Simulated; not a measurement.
# CHAlGe (triplet): from a generated start to a stationary point

Where does this start of CHAlGe (triplet) end when it is relaxed?

The runs use an electronic-structure code, Gaussian basis; UKS PBE0/def2-TZVP.

## 1. Starting geometry

4 atoms, charge 0, spin multiplicity 3.

Atoms are counted from 1 here; the program's logs count them from 0.

Bond lengths: Al1–Ge2 2.428 Å, Al1–C3 1.947 Å, Al1–H4 1.578 Å, Ge2–C3 1.914 Å. Angles: Ge2–Al1–C3 50.4°, Ge2–Al1–H4 161.1°, C3–Al1–H4 148.5°, Al1–Ge2–C3 51.6°, Al1–C3–Ge2 77.9°.

The start was built by rule and, where that kept it together, relaxed with GFN2-xTB. Sticks and bond lists go by distance. No spin-orbit coupling is included. 

## 2. The run

in.yaml reads:

```yaml
crystal:
  periodic: [false, false, false]
  atoms:
    - {symbol: Al, position_ang: [-0.660836, 1.556035, -0.064046]}
    - {symbol: Ge, position_ang: [0.078223, -0.754536, 0.035429]}
    - {symbol: C, position_ang: [1.145871, 0.831003, -0.061261]}
    - {symbol: H, position_ang: [-1.601758, 2.821931, -0.108869]}
basis:
  gaussian: {orbitals: def2-TZVP}
magnetization: {spin_polarized: true, initial_magnetization: 2}
hamiltonian: {xc: pbe0}
relax: {f_tol: 0.004, max_steps: 80}
```

Started as:

```console
$ dft run in.yaml --threads 1 --pin off --events-out ev --progress --plain --max-ram 2176MiB
```

Output:

```text
Functional definition: PBE0
  name "PBE0"
  cite "Adamo & Barone, J. Chem. Phys. 110, 6158 (1999) doi:10.1063/1.478522"
  cite "Perdew, Burke & Ernzerhof, Phys. Rev. Lett. 77, 3865 (1996) doi:10.1103/PhysRevLett.77.3865"
  parent pbe
  parameter a = 0.25
  parameter kappa = 0.804
  parameter beta = 0.06672455060314922
  exchange = (1 - a)*pbe_x(kappa = kappa, mu = beta*pi^2/3) + a*exact_x
  correlation = pbe_c(beta = beta)
904 factors; their error is unknown
mean field evaluation 1: about -64141.2295 eV, gradient 4.5e1 eV
mean field evaluation 2: about -64074.5275 eV, gradient 8.7e1 eV
mean field evaluation 4: about -64152.0308 eV, gradient 7.9e0 eV
mean field evaluation 8: about -64152.4801 eV, gradient 1.5e-1 eV
mean field evaluation 16: about -64152.7679 eV, gradient 3.3e-3 eV
mean field evaluation 32: about -64152.5252 eV, gradient 1.7e0 eV
mean field -64152.76790506 eV, -2357.5707362029 hartree, gradient 2.2e-5 eV, S^2 2.023357; 5 other end points of the search recorded, 0 dependent functions left out
the calculation of the forces begins
reference -64152.76793114 eV, -2357.5707371616 hartree; 27, 25 occupied and 95, 97 virtual orbitals, 904 factors
relax step   1: F+E_penalty+E_count = -64152.76790506 eV  Δ(F+E_penalty+E_count) = +0.000e0 eV  max|allowed force component| = 1.047e0 eV/Å  Δτ_max = 0.0000 Å  (84 SCF iters, accepted)
these checks for a lower state are left out or cut short: starts, cluster_reference, orbital_swaps, neighbouring_geometries, increment
904 factors; their error is unknown
mean field -64152.81766775 eV, -2357.5725649484 hartree, gradient 2.0e-5 eV, S^2 2.022905; 0 other end points of the search recorded, 0 dependent functions left out
the calculation of the forces begins
reference -64152.81769378 eV, -2357.5725659046 hartree; 27, 25 occupied and 95, 97 virtual orbitals, 904 factors
relax step   2: F+E_penalty+E_count = -64152.81766775 eV  Δ(F+E_penalty+E_count) = -4.976e-2 eV  max|allowed force component| = 4.837e-1 eV/Å  Δτ_max = 0.0421 Å  (47 SCF iters, accepted)
these checks for a lower state are left out or cut short: starts, cluster_reference, orbital_swaps, neighbouring_geometries, increment
904 factors; their error is unknown
mean field -64152.84647743 eV, -2357.5736236845 hartree, gradient 2.7e-5 eV, S^2 2.024539; 0 other end points of the search recorded, 0 dependent functions left out
the calculation of the forces begins
reference -64152.84650350 eV, -2357.5736246426 hartree; 27, 25 occupied and 95, 97 virtual orbitals, 904 factors
relax step   3: F+E_penalty+E_count = -64152.84647743 eV  Δ(F+E_penalty+E_count) = -2.881e-2 eV  max|allowed force component| = 1.461e-1 eV/Å  Δτ_max = 0.0868 Å  (47 SCF iters, accepted)
these checks for a lower state are left out or cut short: starts, cluster_reference, orbital_swaps, neighbouring_geometries, increment
904 factors; their error is unknown
mean field evaluation 64: about -64152.8474 eV, gradient 1.6e-5 eV
mean field -64152.84737059 eV, -2357.5736565075 hartree, gradient 1.6e-5 eV, S^2 2.026520; 0 other end points of the search recorded, 0 dependent functions left out
the calculation of the forces begins
reference -64152.84739677 eV, -2357.5736574694 hartree; 27, 25 occupied and 95, 97 virtual orbitals, 904 factors
relax step   4: F+E_penalty+E_count = -64152.84737059 eV  Δ(F+E_penalty+E_count) = -8.932e-4 eV  max|allowed force component| = 2.452e-1 eV/Å  Δτ_max = 0.0359 Å  (49 SCF iters, accepted)
these checks for a lower state are left out or cut short: starts, cluster_reference, orbital_swaps, neighbouring_geometries, increment
904 factors; their error is unknown
mean field -64152.84905048 eV, -2357.5737182422 hartree, gradient 1.5e-5 eV, S^2 2.026619; 0 other end points of the search recorded, 0 dependent functions left out
the calculation of the forces begins
reference -64152.84907661 eV, -2357.5737192024 hartree; 27, 25 occupied and 95, 97 virtual orbitals, 904 factors
relax step   5: F+E_penalty+E_count = -64152.84905048 eV  Δ(F+E_penalty+E_count) = -1.680e-3 eV  max|allowed force component| = 4.180e-2 eV/Å  Δτ_max = 0.0132 Å  (48 SCF iters, accepted)
these checks for a lower state are left out or cut short: starts, cluster_reference, orbital_swaps, neighbouring_geometries, increment
904 factors; their error is unknown
mean field -64152.84911693 eV, -2357.5737206842 hartree, gradient 2.7e-5 eV, S^2 2.026449; 0 other end points of the search recorded, 0 dependent functions left out
the calculation of the forces begins
reference -64152.84914306 eV, -2357.5737216447 hartree; 27, 25 occupied and 95, 97 virtual orbitals, 904 factors
relax step   6: F+E_penalty+E_count = -64152.84911693 eV  Δ(F+E_penalty+E_count) = -6.645e-5 eV  max|allowed force component| = 1.456e-3 eV/Å  Δτ_max = 0.0039 Å  (41 SCF iters, accepted)
904 factors; their error is unknown
mean field evaluation 96: about -64152.8491 eV, gradient 3.3e-3 eV
mean field -64152.84911693 eV, -2357.5737206842 hartree, gradient 2.7e-5 eV, S^2 2.026449; 2 other end points of the search recorded, 0 dependent functions left out
the calculation of the forces begins
reference -64152.84914306 eV, -2357.5737216447 hartree; 27, 25 occupied and 95, 97 virtual orbitals, 904 factors
Total energy: -64152.84914306 eV, -2357.5737216447 hartree
Atom 0 at    -0.801503     1.465950    -0.057108 Å, force     0.001456    -0.000734     0.000010 eV/Å
Atom 1 at     0.183480    -0.754490     0.033527 Å, force    -0.000067     0.001178    -0.000056 eV/Å
Atom 2 at     1.060759     0.850094    -0.060657 Å, force    -0.000952    -0.000530     0.000043 eV/Å
Atom 3 at    -1.481235     2.892878    -0.114509 Å, force    -0.000437     0.000086     0.000004 eV/Å
Dipole moment:    -0.310270    -0.130454     0.011971 e Å
```

Wall time 57 s (1 thread of Arm Neoverse V1, shared host); peak memory 0.3 GiB.

The steps of the relaxation:

```csv
step,energy from step 1 (eV),largest force component (eV/Å)
1,0.0000,1.0466
2,-0.0498,0.4837
3,-0.0786,0.1461
4,-0.0795,0.2452
5,-0.0811,0.0418
6,-0.0812,0.0015
```

Distances of close pairs at the start and the end, largest changes first:

```csv
bond,before (Å),after (Å),change (Å)
Ge2–C3,1.914,1.831,-0.083
Al1–C3,1.947,1.961,+0.015
Al1–H4,1.578,1.582,+0.004
Al1–Ge2,2.428,2.431,+0.003
```

Mulliken charges at the end point, from the report:

```csv
atom,value (e)
Al1,0.20
Ge2,0.08
C3,-0.22
H4,-0.06
```

At the end: Bond lengths: Al1–Ge2 2.431 Å, Al1–C3 1.961 Å, Al1–H4 1.582 Å, Ge2–C3 1.831 Å. Angles: Ge2–Al1–C3 47.8°, Ge2–Al1–H4 178.5°, C3–Al1–H4 133.7°, Al1–Ge2–C3 52.5°, Al1–C3–Ge2 79.6°.

## 3. What came out

| quantity | value |
| --- | --- |
| steps | 6 |
| energy gained | 0.081 eV |
| shift from the start (rms) | 0.129 Å |
| total energy | -64152.8491 eV |
| dipole moment | 1.62 D |
| ⟨S²⟩ | 2.026 |

**Reading.** The bonds of the start are those of the end. Ge2–C3 went from 1.914 to 1.831 Å. No vibrations were run, so this is a stationary point, not a proven minimum, and this spin need not be the ground state's.
